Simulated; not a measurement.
**Li3As: a point defect seen from the nuclei (Sn on a Li site)**

Wanted: the field gradients around Sn on a Li site in Li3As, cell charge 0, before and after the neighbours move. The cell is a supercell built from a computed entry of the Materials Project. Planned: a single point, then a relaxation, then a check of width with method with shift with xc.

Method: DFT, PBE, plane-wave PAW, default files, scalar-relativistic, as far as a step names no other.

## 1. Starting point

The structure is trigonal, space group P-3 (No. 147). The conventional cell has a = 7.499 Å, b = 7.499 Å, c = 14.930 Å, α = 90.00°, β = 90.00°, γ = 120.00°. Around Sn (site symmetry -3) lie 6 Li at 2.65 Å. Li (site symmetry -3) is surrounded by 6 Li at 2.65 Å. Li (site symmetry 3) has 6 Li at 2.65 Å as nearest neighbours. Li (site symmetry 3) is surrounded by 3 As at 2.55 Å and 6 Li at 2.77 Å. Li (site symmetry 1) has 6 Li at 2.44 to 2.89 Å and 4 As at 2.53 to 2.90 Å and 1 Sn at 2.65 Å as nearest neighbours. Only part of the 13 independent sites is listed.

As a file:

```cif
data_structure
_symmetry_space_group_name_H-M 'P-3'
_symmetry_Int_Tables_number 147
_cell_length_a 7.4990
_cell_length_b 7.4990
_cell_length_c 14.9303
_cell_angle_alpha 90.000
_cell_angle_beta 90.000
_cell_angle_gamma 120.000
_cell_volume 727.12
loop_
_atom_site_label
_atom_site_type_symbol
_atom_site_symmetry_multiplicity
_atom_site_Wyckoff_symbol
_atom_site_fract_x
_atom_site_fract_y
_atom_site_fract_z
_atom_site_occupancy
Sn1 Sn 1 a 0.00000 0.00000 0.00000 1
Li1 Li 1 b 0.00000 0.00000 0.50000 1
Li2 Li 2 c 0.00000 0.00000 0.75000 1
Li3 Li 2 d 0.66667 0.33333 0.89365 1
Li4 Li 2 d 0.66667 0.33333 0.39365 1
Li5 Li 2 d 0.66667 0.33333 0.14365 1
Li6 Li 2 d 0.66667 0.33333 0.64365 1
Li7 Li 6 g 0.64577 0.97606 0.95590 1
Li8 Li 6 g 0.64577 0.97606 0.45590 1
Li9 Li 6 g 0.64577 0.66971 0.20590 1
Li10 Li 6 g 0.64577 0.66971 0.70590 1
As1 As 6 g 0.32464 0.00000 0.87500 1
As2 As 6 g 0.32464 0.00000 0.37500 1
```

Atom 1 of the input is the impurity.

## 2. Single point at the given positions

The input, input.yaml:

```yaml
crystal:
  lattice:
    - [7.4990142309, 0.0, 0.0]
    - [-3.7495071155, 6.4943368273, 0.0]
    - [0.0, 0.0, 14.93027325]
  atoms:
    - { symbol: Sn, position: [0.0, 0.0, 0.25], spin: 1.0 }
    - { symbol: Li, position: [0.0, 0.0, 0.75] }
    - { symbol: Li, position: [0.0, 0.0, 0.0] }
    - { symbol: Li, position: [0.0, 0.0, 0.5] }
    - { symbol: Li, position: [0.6666666667, 0.3333333333, 0.143652245] }
    - { symbol: Li, position: [0.6666666667, 0.3333333333, 0.643652245] }
    - { symbol: Li, position: [0.6666666667, 0.3333333333, 0.393652245] }
    - { symbol: Li, position: [0.6666666667, 0.3333333333, 0.893652245] }
    - { symbol: Li, position: [0.3333333333, 0.6666666667, 0.356347755] }
    - { symbol: Li, position: [0.3333333333, 0.6666666667, 0.856347755] }
    - { symbol: Li, position: [0.3333333333, 0.6666666667, 0.106347755] }
    - { symbol: Li, position: [0.3333333333, 0.6666666667, 0.606347755] }
    - { symbol: Li, position: [0.64576537, 0.97605857, 0.205896785] }
    - { symbol: Li, position: [0.64576537, 0.97605857, 0.705896785] }
    - { symbol: Li, position: [0.3302932, 0.35423463, 0.205896785] }
    - { symbol: Li, position: [0.3302932, 0.35423463, 0.705896785] }
    - { symbol: Li, position: [0.02394143, 0.6697068, 0.205896785] }
    - { symbol: Li, position: [0.02394143, 0.6697068, 0.705896785] }
    - { symbol: Li, position: [0.64576537, 0.6697068, 0.455896785] }
    - { symbol: Li, position: [0.64576537, 0.6697068, 0.955896785] }
    - { symbol: Li, position: [0.02394143, 0.35423463, 0.455896785] }
    - { symbol: Li, position: [0.02394143, 0.35423463, 0.955896785] }
    - { symbol: Li, position: [0.3302932, 0.97605857, 0.455896785] }
    - { symbol: Li, position: [0.3302932, 0.97605857, 0.955896785] }
    - { symbol: Li, position: [0.35423463, 0.02394143, 0.294103215] }
    - { symbol: Li, position: [0.35423463, 0.02394143, 0.794103215] }
    - { symbol: Li, position: [0.6697068, 0.64576537, 0.294103215] }
    - { symbol: Li, position: [0.6697068, 0.64576537, 0.794103215] }
    - { symbol: Li, position: [0.97605857, 0.3302932, 0.294103215] }
    - { symbol: Li, position: [0.97605857, 0.3302932, 0.794103215] }
    - { symbol: Li, position: [0.35423463, 0.3302932, 0.044103215] }
    - { symbol: Li, position: [0.35423463, 0.3302932, 0.544103215] }
    - { symbol: Li, position: [0.97605857, 0.64576537, 0.044103215] }
    - { symbol: Li, position: [0.97605857, 0.64576537, 0.544103215] }
    - { symbol: Li, position: [0.6697068, 0.02394143, 0.044103215] }
    - { symbol: Li, position: [0.6697068, 0.02394143, 0.544103215] }
    - { symbol: As, position: [0.3246352, 0.0, 0.125] }
    - { symbol: As, position: [0.3246352, 0.0, 0.625] }
    - { symbol: As, position: [0.6753648, 0.6753648, 0.125] }
    - { symbol: As, position: [0.6753648, 0.6753648, 0.625] }
    - { symbol: As, position: [0.0, 0.3246352, 0.125] }
    - { symbol: As, position: [0.0, 0.3246352, 0.625] }
    - { symbol: As, position: [0.3246352, 0.3246352, 0.375] }
    - { symbol: As, position: [0.3246352, 0.3246352, 0.875] }
    - { symbol: As, position: [0.0, 0.6753648, 0.375] }
    - { symbol: As, position: [0.0, 0.6753648, 0.875] }
    - { symbol: As, position: [0.6753648, 0.0, 0.375] }
    - { symbol: As, position: [0.6753648, 0.0, 0.875] }
magnetization:
  spin_polarized: true
kpoints:
  mp_grid: { grid: [3, 3, 2] }
scf:
  occupations: { method: fermi_dirac, width: 0.01 }
hamiltonian:
  xc: pbe
  pseudopotentials: { kind: paw }
output:
  forces: true
  stress: true
  populations: true
  efg:
    quadrupole_moments_barn: { Sn: -0.132, Li: -0.0401, As: 0.311 }
    contact_densities: true
  write_density: true
  write_potential: true
  elf: true
  volumetric_format: npy
```

The run is started by

```console
$ dft run input.yaml --threads 4 --pin off --max-ram 8192MiB --backend cpu --events-out ev --progress --plain --runs-dir out
```

Output:

```text
Warning: RAYON_NUM_THREADS=4 ignored (pool sized by the plan → 4); use --threads N
Sn: output.efg is read without spin–orbit coupling, which moves field gradients at and beside such atoms by some per cent and up to a factor of two; PAW files take it under magnetization.noncollinear and magnetization.spin_orbit
Engine: dft, x86_64-unknown-linux-gnu
Pseudopotentials: kind: paw
Pseudopotential: Sn, paw, valence charge 14, recommended cutoff 420 eV (normal), Sn.paw
Pseudopotential: Li, paw, valence charge 3, recommended cutoff 420 eV (normal), Li.paw
Pseudopotential: As, paw, valence charge 15, recommended cutoff 420 eV (normal), As.paw
Functional definition: PBE
  parameter kappa = 0.804
  parameter beta = 0.06672455060314922
  exchange = pbe_x(kappa = kappa, mu = beta*pi^2/3)
  correlation = pbe_c(beta = beta)
Crystal: 48 atoms, lattice volume = 727.121 Å³
Basis set: ecut = 420 eV, 14209 PW (Γ), exchange–correlation on 108×108×200 points (8 copies of the dense FFT grid, shifted against one another)
Bands: 198, of which v1, the nominal top of the filled ones, is band 150 counted from 1 (149 counted from 0)
Symmetry: 6 space group operations
Space group: P-3 (ITA 147), of the structure as read, at distance tolerance 9.0e-5 Å
Magnetic group: BNS 147.13 (UNI 1243), of the structure as read, at distance tolerance 9.0e-5 Å
k-points: 6 of 18
Non-local potential: Sn, projectors of the file, l = 0: 2, l = 1: 2, l = 2: 2, l = 3: 2
Non-local potential: Li, projectors of the file, l = 0: 3, l = 1: 2, l = 2: 1
Non-local potential: As, projectors of the file, l = 0: 2, l = 1: 2, l = 2: 3, l = 3: 1
PAW form: soft (Blöchl's): semilocal exchange-correlation on the pseudo side does not see the compensation charge
PAW one-centre angular grid: Sn, 590 points (default); XC on 64 Gauss nodes
PAW one-centre angular grid: Li, 110 points (default); XC on 64 Gauss nodes
PAW one-centre angular grid: As, 590 points (default); XC on 64 Gauss nodes
Initial density: superposition of atomic densities (chi_scale 0.1, normalization cell, long waves kept (reshape's long-wave potential 0.25 eV rms))
Starting moments: Σ|m| = 1 μB on 1 of 48 sites
Initial wavefunctions: pseudopotential atomic-orbital guess
Functional: x = pbe(κ = 0.804, μ = 0.2195149727645171), c = pbe(β = 0.06672455060314922)
SCF iter   1: F=—  HF=-71494.643937 eV  |F-HF|=—  |Δ(HF+E_count)|=         —  Δρ=1.79e-2 (↑1.79e-2 ↓1.71e-2)  dr2=1.42e1  dr2_m=6.16e-1  M=0.030 μB ∫|m|=0.110 μB  β_m=0.30  ethr=3.10e-3  ⟨swp⟩=6.3  Hψ=9464  notcnv=0  defer=258
preconditioner: auto → Resta (q_TF=auto, 2.353 Å⁻¹)  ε∞=3.8  [insulator: Δε(μ)=0.029 eV  Ē_g=8.159 eV  σ=0.010 eV  W_gap=0.52  n_scr=160 (ndim 8)  ℏωp=13.7 eV  f_vac=0.000  D(μ)=7.16/eV (n_scr^D=36)  ε∞_Penn≈3.8]
spin=Collinear: Resta preconditioning applied to the charge; magnetization (m = ρ↑ − ρ↓) channel mixes plain (no charge-response kernel on spin).
SCF iter   2: F=—  HF=-71492.609267 eV  |F-HF|=—  |Δ(HF+E_count)|=    2.03e0  Δρ=1.25e-2 (↑1.25e-2 ↓1.24e-2)  dr2=3.98e0  dr2_m=3.03e-1  M=0.234 μB ∫|m|=0.245 μB  β_m=0.30  ethr=3.10e-3  ⟨swp⟩=2.1  Hψ=2823  notcnv=0  defer=486
preconditioner: auto → Kerker (q_TF=auto, 2.353 Å⁻¹)  [metal: Δε(μ)=0.022 eV  Ē_g=8.207 eV  σ=0.010 eV  W_gap=0.43  n_scr=160 (ndim 8)  ℏωp=13.7 eV  f_vac=0.000  D(μ)=19.27/eV (n_scr^D=136)]
spin=Collinear: Kerker preconditioning applied to the charge; magnetization (m = ρ↑ − ρ↓) channel mixes plain (no charge-response kernel on spin).
[... 6 lines left out ...]
spin-set hold released at iteration 7 (site moments contracting): the magnetisation degrees of freedom join the quasi-Newton model from the next iteration; the mixer history was flushed
[... 14 lines left out ...]
SCF iter  22: F=—  HF=-71491.839286 eV  |F-HF|=—  |Δ(HF+E_count)|=   9.24e-8  Δρ=1.14e-6 (↑1.14e-6 ↓9.90e-7)  dr2=3.46e-8  dr2_m=5.65e-9  M=0.727 μB ∫|m|=0.787 μB  β_m=0.57  ethr=2.77e-11  ⟨swp⟩=6.9  Hψ=10089  notcnv=0
[... 89 lines left out ...]
  atom  30  Li V_zz =    +0.071853   η = 0.6837   by run symmetry: allowed   C_q = -0.0697 MHz
            electrostatic potential = -166.915561 V   contact ρ = 94.580608 e/Å³   contact ρ_s (e/Å³): all electrons +0.006079, valence +0.005896
  atom  31  Li V_zz =    -0.071913   η = 0.9248   by run symmetry: allowed   C_q = +0.0697 MHz
            electrostatic potential = -166.724086 V   contact ρ = 94.590310 e/Å³   contact ρ_s (e/Å³): all electrons +0.016047, valence +0.015518
  atom  32  Li V_zz =    +0.061571   η = 0.5555   by run symmetry: allowed   C_q = -0.0597 MHz
            electrostatic potential = -166.839569 V   contact ρ = 94.577988 e/Å³   contact ρ_s (e/Å³): all electrons +0.005038, valence +0.004817
  atom  33  Li V_zz =    -0.071913   η = 0.9248   by run symmetry: allowed   C_q = +0.0697 MHz
            electrostatic potential = -166.724086 V   contact ρ = 94.590310 e/Å³   contact ρ_s (e/Å³): all electrons +0.016047, valence +0.015518
  atom  34  Li V_zz =    +0.061571   η = 0.5555   by run symmetry: allowed   C_q = -0.0597 MHz
            electrostatic potential = -166.839569 V   contact ρ = 94.577988 e/Å³   contact ρ_s (e/Å³): all electrons +0.005038, valence +0.004817
  atom  35  Li V_zz =    -0.071913   η = 0.9248   by run symmetry: allowed   C_q = +0.0697 MHz
            electrostatic potential = -166.724086 V   contact ρ = 94.590310 e/Å³   contact ρ_s (e/Å³): all electrons +0.016047, valence +0.015518
  atom  36  Li V_zz =    +0.061571   η = 0.5555   by run symmetry: allowed   C_q = -0.0597 MHz
            electrostatic potential = -166.839569 V   contact ρ = 94.577988 e/Å³   contact ρ_s (e/Å³): all electrons +0.005038, valence +0.004817
  atom  37  As V_zz =    +6.479991   η = 0.2060   by run symmetry: allowed   C_q = +48.7292 MHz
            electrostatic potential = -4511.391000 V   contact ρ = 235488.778214 e/Å³   contact ρ_s (e/Å³): all electrons +0.613040, valence +0.592238
  atom  38  As V_zz =    -2.269085   η = 0.2086   by run symmetry: allowed   C_q = -17.0634 MHz
            electrostatic potential = -4511.793609 V   contact ρ = 235486.095312 e/Å³   contact ρ_s (e/Å³): all electrons +0.109361, valence +0.108395
  atom  39  As V_zz =    +6.479991   η = 0.2060   by run symmetry: allowed   C_q = +48.7292 MHz
            electrostatic potential = -4511.391000 V   contact ρ = 235488.778214 e/Å³   contact ρ_s (e/Å³): all electrons +0.613041, valence +0.592238
  atom  40  As V_zz =    -2.269085   η = 0.2086   by run symmetry: allowed   C_q = -17.0634 MHz
            electrostatic potential = -4511.793609 V   contact ρ = 235486.095312 e/Å³   contact ρ_s (e/Å³): all electrons +0.109360, valence +0.108395
  atom  41  As V_zz =    +6.479991   η = 0.2060   by run symmetry: allowed   C_q = +48.7292 MHz
            electrostatic potential = -4511.391000 V   contact ρ = 235488.778214 e/Å³   contact ρ_s (e/Å³): all electrons +0.613041, valence +0.592238
  atom  42  As V_zz =    -2.269085   η = 0.2086   by run symmetry: allowed   C_q = -17.0634 MHz
            electrostatic potential = -4511.793609 V   contact ρ = 235486.095313 e/Å³   contact ρ_s (e/Å³): all electrons +0.109359, valence +0.108395
  atom  43  As V_zz =    +6.479991   η = 0.2060   by run symmetry: allowed   C_q = +48.7292 MHz
            electrostatic potential = -4511.391000 V   contact ρ = 235488.778214 e/Å³   contact ρ_s (e/Å³): all electrons +0.613041, valence +0.592238
  atom  44  As V_zz =    -2.269085   η = 0.2086   by run symmetry: allowed   C_q = -17.0634 MHz
            electrostatic potential = -4511.793609 V   contact ρ = 235486.095312 e/Å³   contact ρ_s (e/Å³): all electrons +0.109360, valence +0.108395
  atom  45  As V_zz =    +6.479991   η = 0.2060   by run symmetry: allowed   C_q = +48.7292 MHz
            electrostatic potential = -4511.391000 V   contact ρ = 235488.778214 e/Å³   contact ρ_s (e/Å³): all electrons +0.613041, valence +0.592238
  atom  46  As V_zz =    -2.269085   η = 0.2086   by run symmetry: allowed   C_q = -17.0634 MHz
            electrostatic potential = -4511.793609 V   contact ρ = 235486.095313 e/Å³   contact ρ_s (e/Å³): all electrons +0.109359, valence +0.108395
  atom  47  As V_zz =    +6.479991   η = 0.2060   by run symmetry: allowed   C_q = +48.7292 MHz
            electrostatic potential = -4511.391000 V   contact ρ = 235488.778214 e/Å³   contact ρ_s (e/Å³): all electrons +0.613040, valence +0.592238
  atom  48  As V_zz =    -2.269085   η = 0.2086   by run symmetry: allowed   C_q = -17.0634 MHz
            electrostatic potential = -4511.793609 V   contact ρ = 235486.095312 e/Å³   contact ρ_s (e/Å³): all electrons +0.109361, valence +0.108395
--- Band table (eV; the first three rows and the last of 12) ---
[... 4 lines left out ...]
--- Löwdin populations: 48 sites ---
  site symbol       q [e]    m [muB]
[... 48 lines left out ...]
  spilling = 0.011276 (of n_electrons = 299.000000)
```

It took 57 s on 4 threads of an x86-64 CPU, shared host; peak memory 3.9 GiB.

At the end: no gap over 0.1 eV on the mesh, largest force 0.342 eV/Å, pressure 2.0 GPa, net moment 0.73 μB.

Site by site (atoms counted from 1): 10 of 13, those nearest the defect, the farthest of each element and the two largest gradients.

```
site              atoms  distance from the defect (Å)  V_zz (10²¹ V/m²)     η     C_Q (MHz)
  Sn                  1                          0.00             15.06  0.00             –
Li13  13, 15, 17, 25, …                          2.65            -0.059  0.99   0.057 (⁷Li)
As37  37, 39, 41, 43, …                          3.07              6.48  0.21   48.7 (⁷⁵As)
 Li3               3, 4                          3.73            -0.056  0.00   0.055 (⁷Li)
Li19  19, 21, 23, 31, …                          4.01            -0.072  0.92   0.070 (⁷Li)
 Li5               5, 9                          4.61              0.18  0.00  -0.175 (⁷Li)
 Li7              7, 11                          4.83              0.19  0.00  -0.182 (⁷Li)
Li20  20, 22, 24, 32, …                          5.09             0.062  0.56  -0.060 (⁷Li)
As38  38, 40, 42, 44, …                          6.11             -2.27  0.21  -17.1 (⁷⁵As)
 Li2                  2                          7.47            -0.059  0.00   0.057 (⁷Li)
```

C_Q = eQV_zz/h, which is 24.18 MHz for Q = 1 b and V_zz = 10²¹ V/m²; η = (V_xx − V_yy)/V_zz. Nuclear quadrupole moments: year-2017 set (Pyykkö). A dash under C_Q marks elements without a common quadrupolar isotope.

Direction of the V_zz axis (Cartesian unit vector):

```
site  atom     x     y      z
  Sn     1  0.00  0.00   1.00
 Li2     2  0.00  0.00   1.00
 Li3     3  0.00  0.00   1.00
 Li5     5  0.00  0.00   1.00
 Li6     6  0.00  0.00   1.00
 Li7     7  0.00  0.00   1.00
 Li8     8  0.00  0.00   1.00
Li14    14  0.60  0.73  -0.32
```

Density in a lattice plane of the grid's cell (edges 7.50 and 14.93 Å, at 0.000 of the third edge), which holds Sn and Li and As.

Ten even steps from '0' (0.03 e/Å³) to '9' (15.94 e/Å³):
```
000030000000
000000007100
000000007100
000040000000
500000000000
000000003000
000170000000
000170000000
000000004000
500000000000
000040000000
000000007100
000000007100
100030000000
910000000001
000000004000
000170000000
000170000000
000000003000
500000000000
```
Columns run along the first of these edges and rows up along the second, over one cell in 12 and 20 even steps from the bottom left corner. Atoms in the plane (fractional): Sn at (0.00, 0.25), Li at (0.00, 0.75), Li at (0.00, 0.00), Li at (0.00, 0.50), As at (0.32, 0.12), As at (0.32, 0.63), As at (0.68, 0.38), As at (0.68, 0.88).

ELF in the same plane.

Ten even steps from '0' (0.00) to '9' (1.00):
```
001092577760
011001762572
011001762562
001092477760
921100100112
006777429010
027526710011
027526710011
006777529010
912100100111
001092477760
011001762562
111001762552
233092477633
013100100131
233677429033
125526710011
026526710011
006777429010
921000100112
```
Columns run along the first of these edges and rows up along the second, over one cell in 12 and 20 even steps from the bottom left corner. Atoms in the plane (fractional): Sn at (0.00, 0.25), Li at (0.00, 0.75), Li at (0.00, 0.00), Li at (0.00, 0.50), As at (0.32, 0.12), As at (0.32, 0.63), As at (0.68, 0.38), As at (0.68, 0.88).

Both are smooth fields of the valence electrons: close to the nuclei they are not physical.

Maxima of ELF outside the ion cores: 0.78 beside As, off the lines to its neighbours, 1.3 Å from As; 0.78 on the As–Li line, 1.3 Å from As; 0.77 on the Li–As line, 1.3 Å from Li.

(Continued in part 2 of 2.)
